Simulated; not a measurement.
# HfBrN: one candidate structure

Where does HfBrN go from the start given, structure reported for this formula (Pmmn, No. 59)?

Method: DFT PBE, scalar-relativistic, plane waves, PAW.

## (1) Starting point

Symmetry: Pmmn, No. 59, orthorhombic system. Conventional cell: a = 3.561 Å, b = 4.117 Å, c = 8.644 Å, α = 90.00°, β = 90.00°, γ = 90.00°. Hf (site symmetry mm2) is surrounded by 4 N at 2.12 to 2.16 Å and 2 Br at 2.73 Å. Around Br (site symmetry mm2) lie 2 Hf at 2.73 Å. Around N (site symmetry mm2) lie 4 Hf at 2.12 to 2.16 Å.

Structure file:

```
CELL_PARAMETERS angstrom
3.56090 0.00000 0.00000
0.00000 4.11650 0.00000
0.00000 0.00000 8.64400
ATOMIC_POSITIONS crystal
Hf 0.00000 0.50000 0.10000
Hf 0.50000 0.00000 0.90000
Br 0.50000 0.50000 0.33930
Br 0.00000 0.00000 0.66070
N 0.50000 0.50000 0.95900
N 0.00000 0.00000 0.04100
```

## (2) A first look at the start

Contents of input.yaml:

```yaml
crystal:
  lattice:
    - [3.5609, 0.0, 0.0]
    - [0.0, 4.1165, 0.0]
    - [0.0, 0.0, 8.644]
  atoms:
    - { symbol: Hf, position: [0.0, 0.5, 0.1] }
    - { symbol: Hf, position: [0.5, 0.0, 0.9] }
    - { symbol: Br, position: [0.5, 0.5, 0.3393] }
    - { symbol: Br, position: [0.0, 0.0, 0.6607] }
    - { symbol: "N", position: [0.5, 0.5, 0.959] }
    - { symbol: "N", position: [0.0, 0.0, 0.041] }
basis:
  ecutwfc: 420
kpoints:
  mp_grid: { grid: [6, 4, 2] }
hamiltonian:
  xc: pbe
scf:
  occupations: { method: gaussian, width: 0.1 }
  lower_state_search: "off"
output:
  forces: true
  stress: true
  eigenvalues: true
```

On the command line:

```sh
dft run input.yaml --threads 1 --pin off --max-ram 2560MiB --backend cpu --events-out ev --progress --plain --runs-dir out
```

What it wrote (excerpt; [...] marks lines left out):

```text
[...]
SCF converged after 7 iterations
Free energy (F): -37786.959299 eV
[...]
E sigma→0 (E₀):  -37786.959299 eV
Fermi energy:    9.755157 eV
[...]
--- Forces (eV/Å), atoms counted from 1 ---
  atom   1  Hf     0.00000000     0.00000000    -0.17714199
  atom   2  Hf     0.00000000     0.00000000     0.17714199
  atom   3  Br     0.00000000     0.00000000     0.05126988
  atom   4  Br     0.00000000     0.00000000    -0.05126988
  atom   5  N      0.00000000     0.00000000     0.34491238
  atom   6  N      0.00000000     0.00000000    -0.34491238
[...]
--- Stress (GPa, compression-positive) ---
        1.003879       0.000000       0.000000
        0.000000       2.963397       0.000000
        0.000000       0.000000       1.355437
  P = ⅓ Tr σ = 1.7742 GPa (17.742 kbar)
--- Band table (eV; the first three rows and the last of 24) ---
[...]
```

Wall time 7.8 s (1 thread of Arm Neoverse V2, shared host); peak memory 0.42 GiB.

The probe gives pressure 1.8 GPa, largest force 0.34 eV/Å, gap on this mesh 2.08 eV. The gap decides the next run's mesh: 8×8×4 points and a smearing of 0.02 eV.

[end of part 1 of 3]
